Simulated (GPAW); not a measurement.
# PmZr (P1) in GPAW: single point with PBE

Aim: the single point of PmZr with PBE.

Program: GPAW 26.7.0. These are calculated values, not measurements. Logs are shortened: lines on timing, memory, paths and dates and some standing lists are left out, and cuts for length are marked. The log counts tension as positive stress, the text compression.

### 1 The cell of the first run

The typed cell holds 2 atoms: a = 3.401 Å, b = 3.401 Å, c = 5.568 Å, α = 90.00°, β = 90.00°, γ = 120.00°.

The cell comes from a database or a generator and needn't be the stable form of this composition.

### 2 Single point, PBE, collinear spin, ferromagnetic start (atoms moved at random, drawn with an rms of 0.05 Å)

Input file run.py:

```python
from ase.dft.bandgap import bandgap
from ase.io import read, write
from ase.units import GPa
from gpaw import GPAW, PW

atoms = read('PmZr.xyz')
atoms.set_initial_magnetic_moments([4.0, 0.0])

calc = GPAW(mode=PW(800),
            xc='PBE',
            kpts={'size': (9, 9, 5), 'gamma': True},
            occupations={'name': 'fermi-dirac', 'width': 0.05},
            nbands=29,
            convergence={'density': 1e-05, 'energy': 1e-05},
            maxiter=150,
            txt='gpaw.txt')
atoms.calc = calc
energy = atoms.get_potential_energy()
forces = atoms.get_forces()
stress = atoms.get_stress()
calc.write('gs.gpw')
write('result.traj', atoms)
print(f'Energy: {energy:.6f} eV')
print('Forces (eV/A):')
print(forces.round(4))
print('Stress (GPa):', (stress / GPa).round(3))
print('Moments:', calc.get_magnetic_moments().round(3))
print('Fermi level:', round(calc.get_fermi_level(), 4), 'eV')
print(f'Gap: {bandgap(calc)[0]:.4f} eV, direct: {bandgap(calc, direct=True)[0]:.4f} eV')
```

Input file PmZr.xyz:

```xyz
2
Lattice="3.4010999993 0.0000000000 0.0000000000 -1.7005499996 2.9454390002 0.0000000000 0.0000000000 0.0000000000 5.5680240000" Properties=species:S:1:pos:R:3 pbc="T T T"
Pm     0.0152335269      0.0419430514      2.8396922400
Zr     1.6967356660      0.9431266224      0.0080402267
```

Potentials or basis: GPAW PAW data sets (gpaw-data 1.2.1), pw.

On the command line:

```console
$ OMP_NUM_THREADS=1 python run.py
```

gpaw.txt:

```text
__  _  _
 | _ |_)|_||  |
 |__||  | ||/\| - 26.7.0

Input parameters:
  mode=PW(ecut=800.0),
  convergence={'density': 1e-05, 'energy': 1e-05},
  kpts=MonkhorstPack(size=(9, 9, 5), gamma=True),
  maxiter=150,
  nbands=29,
  occupations=Occupations(name='fermi-dirac', width=0.05),
  xc=XC(name='PBE')

Diagonalizing LCAO Hamiltonian
Converting LCAO to pw mode

       Pm

            Zr

Atoms  # Å, Bohr magnetons
|   | symbol |        x |        y |        z |    initial magnetic moments |
|---|--------|----------|----------|----------|-----------------------------|
| 0 |     Pm | 0.015234 | 0.041943 | 2.839692 | ( 0.0000,  0.0000,  4.0000) |
| 1 |     Zr | 1.696736 | 0.943127 | 0.008040 | ( 0.0000,  0.0000,  0.0000) |

Unit cell  # Å
| periodic |         x |        y |        z |  lengths |     angles |
|----------|-----------|----------|----------|----------|------------|
|      yes |  3.401100 | 0.000000 | 0.000000 | 3.401100 |  90.000000 |
|      yes | -1.700550 | 2.945439 | 0.000000 | 3.401100 |  90.000000 |
|      yes |  0.000000 | 0.000000 | 5.568024 | 5.568024 | 120.000000 |

Number of symmetries: 1
Symmetry operations  # r_c * U_cc + t_c -> r_c
|   | kind |            matrix            |
|---|------|------------------------------|
| 0 |  E   |  1, 0, 0,  0, 1, 0,  0, 0, 1 |

BZ-sampling:
  Number of BZ points: 405
  Number of IBZ points: 203

  Monkhorst-Pack size: [9, 9, 5]
  Monkhorst-Pack shift: [0, 0, 0]

K-points  # in reciprocal-cell coordinates
|     |                                coordinates |     weight |
|-----|--------------------------------------------|------------|
|   0 | (  0.00000000,   0.00000000,   0.00000000) | 0.00246914 |
|   1 | (  0.00000000,   0.00000000,   0.20000000) | 0.00493827 |
|   2 | (  0.00000000,   0.00000000,   0.40000000) | 0.00493827 |
|   3 | (  0.00000000,   0.11111111,  -0.40000000) | 0.00493827 |
|   4 | (  0.00000000,   0.11111111,  -0.20000000) | 0.00493827 |
|   5 | (  0.00000000,   0.11111111,   0.00000000) | 0.00493827 |
|   6 | (  0.00000000,   0.11111111,   0.20000000) | 0.00493827 |
|   7 | (  0.00000000,   0.11111111,   0.40000000) | 0.00493827 |
|   8 | (  0.00000000,   0.22222222,  -0.40000000) | 0.00493827 |
|   9 | (  0.00000000,   0.22222222,  -0.20000000) | 0.00493827 |
| ... |                                            |            |
| 202 | (  0.44444444,   0.44444444,   0.40000000) | 0.00493827 |

Plane wave coefficients: 2891
Cutoff: 800.0 eV

Spin-components: 2 (collinear spins)
Bands:           29
Projectors:      14
Spin-degeneracy: 1
Datatype:        complex128

Parallelization:
  kpt:    1
  domain: 1
  band:   1

Density:
  Valence electrons: 27.0
  Components: 2
  Grid points: [24 24 40]
  Charge: 0.0  # |e|

Potential:
  Grid points: [24 24 40]

species:
  Pm:
    name:    Promethium
    Z:       61.0
    valence: 15
    core:    46
    charge:  0.0  # [|e|]
    compensation charges:
      type: gauss
      rc: 0.35  # [Å]
      lmax: 2
    cutoffs:
      filter: 1.17  # [Å]
      core: 1.99  # [Å]
    projectors
    | kind |    occ | energy [eV] | rcut [Å] |
    |------|--------|-------------|----------|
    |   5s |  2.000 |     -41.873 |    1.164 |
    |   6s |  2.000 |      -3.542 |    1.164 |
    |   5p |  6.000 |     -22.672 |    1.164 |
    |   6p |  0.000 |      -1.220 |    1.164 |
    |   5d |  0.000 |      -1.803 |    1.164 |
    |   4f |  5.000 |      -2.148 |    1.164 |
    |    d |        |      25.408 |    1.164 |
    |    f |        |      25.063 |    1.164 |

    Using partial waves for Pm as LCAO basis

  Zr:
    name:    Zirconium
    Z:       40.0
    valence: 12
    core:    28
    charge:  0.0  # [|e|]
    compensation charges:
      type: gauss
      rc: 0.40  # [Å]
      lmax: 2
    cutoffs:
      filter: 2.39  # [Å]
      core: 1.59  # [Å]
    projectors
    | kind |    occ | energy [eV] | rcut [Å] |
    |------|--------|-------------|----------|
    |   4s |  2.000 |     -54.478 |    1.323 |
    |   5s |  2.000 |      -4.438 |    1.323 |
    |   4p |  6.000 |     -32.467 |    1.334 |
    |   5p |  0.000 |      -1.470 |    1.334 |
    |   4d |  2.000 |      -3.600 |    1.244 |
    |    d |        |      23.611 |    1.244 |

    Using partial waves for Zr as LCAO basis

Reference energy: -370565.960096  # eV

eigensolver:
  PPCG
  Converge bands: occupied
  niter=2

density mixing:
  MSR1-Mixer
  Pratt-step length: 0.05
  Maximum mixing coefficient: 0.75
  Old densities: 10
  SVD Regularization: 0.005
  Good broyden scale: 1.0
  Trust region scale: 1.0
  Backstep threshold: 4.0
  History deletion threshold: 6.0
  Fourier metric: weight=20.0, sigma=0.015

occupation numbers:
  Fermi-Dirac:
    width: 0.0500  # eV

poisson solver:
  ecut: 6400.0  # eV

xc functional:
  name: PBE with 2 nearest neighbor stencil

convergence criteria:
- Maximum integral of absolute [dens]ity change: 1e-05 electrons / valence electron
- Maximum [total energy] change in last 3 cyles: 1e-05 eV / valence electron
- Maximum integral of absolute [eigenst]ate change: 4e-08 eV^2 / valence electron
maximum number of iterations: 150

SCF iterations
|iter     | |      energy | eigst |  dens |  magmom |
|---------|-|-------------|-------|-------|---------|
|iter:   1| |  -28.165544 | +0.09 |       |  +4.0094|
|iter:   2| |  -14.398264 | -0.50 | -0.34 |  +3.8324|
|iter:   3| |  -14.055215 | -2.14 | -0.89 |  +3.8831|
|iter:   4| |  -23.597811 | -0.14 | -0.98 |  +3.9279|
|iter:   5| |  -14.273183 | -0.81 | -0.43 |  +3.8923|
|iter:   6| |  -13.425777 | -1.57 | -0.63 |  +3.9424|
|iter:   7| |  -13.469654 | -2.31 | -1.25 |  +3.9606|
|iter:   8| |  -13.447956 | -3.99 | -1.02 |  +3.9725|
|iter:   9| |  -13.385589 | -2.71 | -1.05 |  +4.0668|
|iter:  10| |  -13.478848 | -2.50 | -1.38 |  +4.1718|
|iter:  11| |  -13.432713 | -3.42 | -1.09 |  +4.2378|
|iter:  12| |  -13.460874 | -3.90 | -1.26 |  +4.3218|
|iter:  13| |  -14.235911 | -1.98 | -1.22 |  +4.5285|
|iter:  14| |  -17.175073 | -1.00 | -0.73 |  +4.3313|
|iter:  15| |  -13.550977 | -1.54 | -0.54 |  +4.4438|
|iter:  16| |  -13.461161 | -2.50 | -1.09 |  +4.6220|
|iter:  17| |  -13.452390 | -3.43 | -1.67 |  +4.7143|
|iter:  18| |  -13.453957 | -4.11 | -2.03 |  +4.8026|
|iter:  19| |  -13.454887 | -4.09 | -2.09 |  +4.8700|
|iter:  20| |  -13.454875 | -4.96 | -2.31 |  +4.8828|
|iter:  21| |  -13.454379 | -5.51 | -2.40 |  +4.8862|
|iter:  22| |  -13.454518 | -5.91 | -2.93 |  +4.8982|
|iter:  23| |  -13.454620c| -6.09 | -2.91 |  +4.9074|
|iter:  24| |  -13.454602c| -5.76 | -2.90 |  +4.9192|
|iter:  25| |  -13.454680c| -5.60 | -3.21 |  +4.9332|
|iter:  26| |  -13.454709c| -6.09 | -3.55 |  +4.9399|
|iter:  27| |  -13.454709c| -7.15 | -3.54 |  +4.9415|
|iter:  28| |  -13.454709c| -7.32 | -3.88 |  +4.9425|
|iter:  29| |  -13.454708c| -6.96 | -4.09 |  +4.9429|
|iter:  30| |  -13.454708c| -7.58c| -4.53 |  +4.9432|
|iter:  31| |  -13.454707c| -8.01c| -4.71 |  +4.9431|
|iter:  32| |  -13.454706c| -8.04c| -4.94 |  +4.9429|
|iter:  33| |  -13.454706c| -8.62c| -5.01c|  +4.9429|

Converged in 33 steps
Energy contributions relative to reference atoms: (reference = -370565.960096)

Energy contributions:
  Kinetic:         -33.886823
  Coulomb:          29.768550
  Zero:              1.598945
  External:          0.000000
  Xc:              -10.873207
  Entropy:          -0.124345
  Spinorbit:         0.000000
  ----------------------------
  Free energy:     -13.516879
  Extrapolated:    -13.454706

dipole moment: (-6.617338, -18.605940, -20.165451)  # |e|*Ang

Total magnetic moment: (0.000000, 0.000000, 4.942880)

Local magnetic moments
|        x |        y |         z |
|----------|----------|-----------|
| 0.000000 | 0.000000 |  4.401245 |  # Pm   0
| 0.000000 | 0.000000 | -0.052400 |  # Zr   1

Fermi level: 9.346
Eigenvalues  # (at kpt = [0.000, 0.000, 0.000])
| band index |      eig [eV] | occ [0-1] |      eig [eV] | occ [0-1] |
|------------|---------------|-----------|---------------|-----------|
|          0 |       -39.615 |     1.000 |       -39.652 |     1.000 |
|        ... |               |           |               |           |
|          5 |        -9.495 |     1.000 |        -7.916 |     1.000 |
|          6 |        -8.823 |     1.000 |        -7.087 |     1.000 |
|          7 |        -8.821 |     1.000 |        -7.080 |     1.000 |
|          8 |         4.607 |     1.000 |         4.877 |     1.000 |
|          9 |         7.001 |     1.000 |         7.589 |     1.000 |
|         10 |         8.868 |     1.000 |        10.390 |     0.000 |
|         11 |         9.066 |     0.996 |        10.394 |     0.000 |
|         12 |         9.187 |     0.960 |        11.039 |     0.000 |
|         13 |         9.191 |     0.957 |        11.355 |     0.000 |
|         14 |         9.331 |     0.571 |        11.529 |     0.000 |
|         15 |         9.342 |     0.517 |        11.585 |     0.000 |
|         16 |         9.562 |     0.013 |        11.904 |     0.000 |
|         17 |        10.545 |     0.000 |        12.332 |     0.000 |
|         18 |        10.572 |     0.000 |        12.520 |     0.000 |
|         19 |        10.665 |     0.000 |        12.546 |     0.000 |
|         20 |        11.206 |     0.000 |        12.579 |     0.000 |
|        ... |               |           |               |           |
|         28 |        19.510 |     0.000 |        20.142 |     0.000 |

No gap
No difference between direct/indirect transitions

Forces  # eV/Ang
|        x |        y |        z |
|----------|----------|----------|
| -0.01260 | -0.04811 | -0.15784 |  # Pm   0
|  0.01260 |  0.04813 |  0.15791 |  # Zr   1

Stress tensor  # eV/Ang^3
|         x |         y |         z |
|-----------|-----------|-----------|
|  0.014658 | -0.000387 | -0.000065 |
| -0.000387 |  0.017980 | -0.000259 |
| -0.000065 | -0.000259 |  0.003159 |

# Writing to gs.gpw (mode='')
```

Wall time 22 min (1 thread of AMD EPYC 7B13 (Zen 3), shared host); peak memory 0.93 GiB.

What came out:

```yaml
Free_energy: -13.5169 eV
Pressure: -1.9 GPa
Largest_force: 0.166 eV/Å
Band_gap_on_the_k_mesh: none (metal or under the smearing width)
Net_moment: 4.94 μB per cell
Site_moments: Pm +4.40; Zr -0.05 μB
```

Forces in eV/Å, atoms in the order of the input:
```
Pm  -0.013 -0.048 -0.158
Zr   0.013  0.048  0.158
```

Levels at points of the mesh, in eV from the Fermi level:
Spin up:
```csv
k point,band 12,band 13,band 14,band 15,band 16,band 17,band 18,band 19,band 20,band 21
"(0.00, 0.00, 0.00)",-0.28,-0.16,-0.15,-0.01,0.00,0.22,1.20,1.23,1.32,1.86
```
Spin down:
```tsv
k point	band 8	band 9	band 10	band 11	band 12	band 13	band 14	band 15
(0.00, 0.00, 0.00)	-16.43	-4.47	-1.76	1.04	1.05	1.69	2.01	2.18
```

Caveat: one-centre terms of the f shell are cut off; the magnetic or orbital state may not be the lowest; spin-orbit coupling is left out, which moves the levels of the heavy elements; without U or exact exchange the f levels are misplaced, which can close gaps and shift moments and volumes.
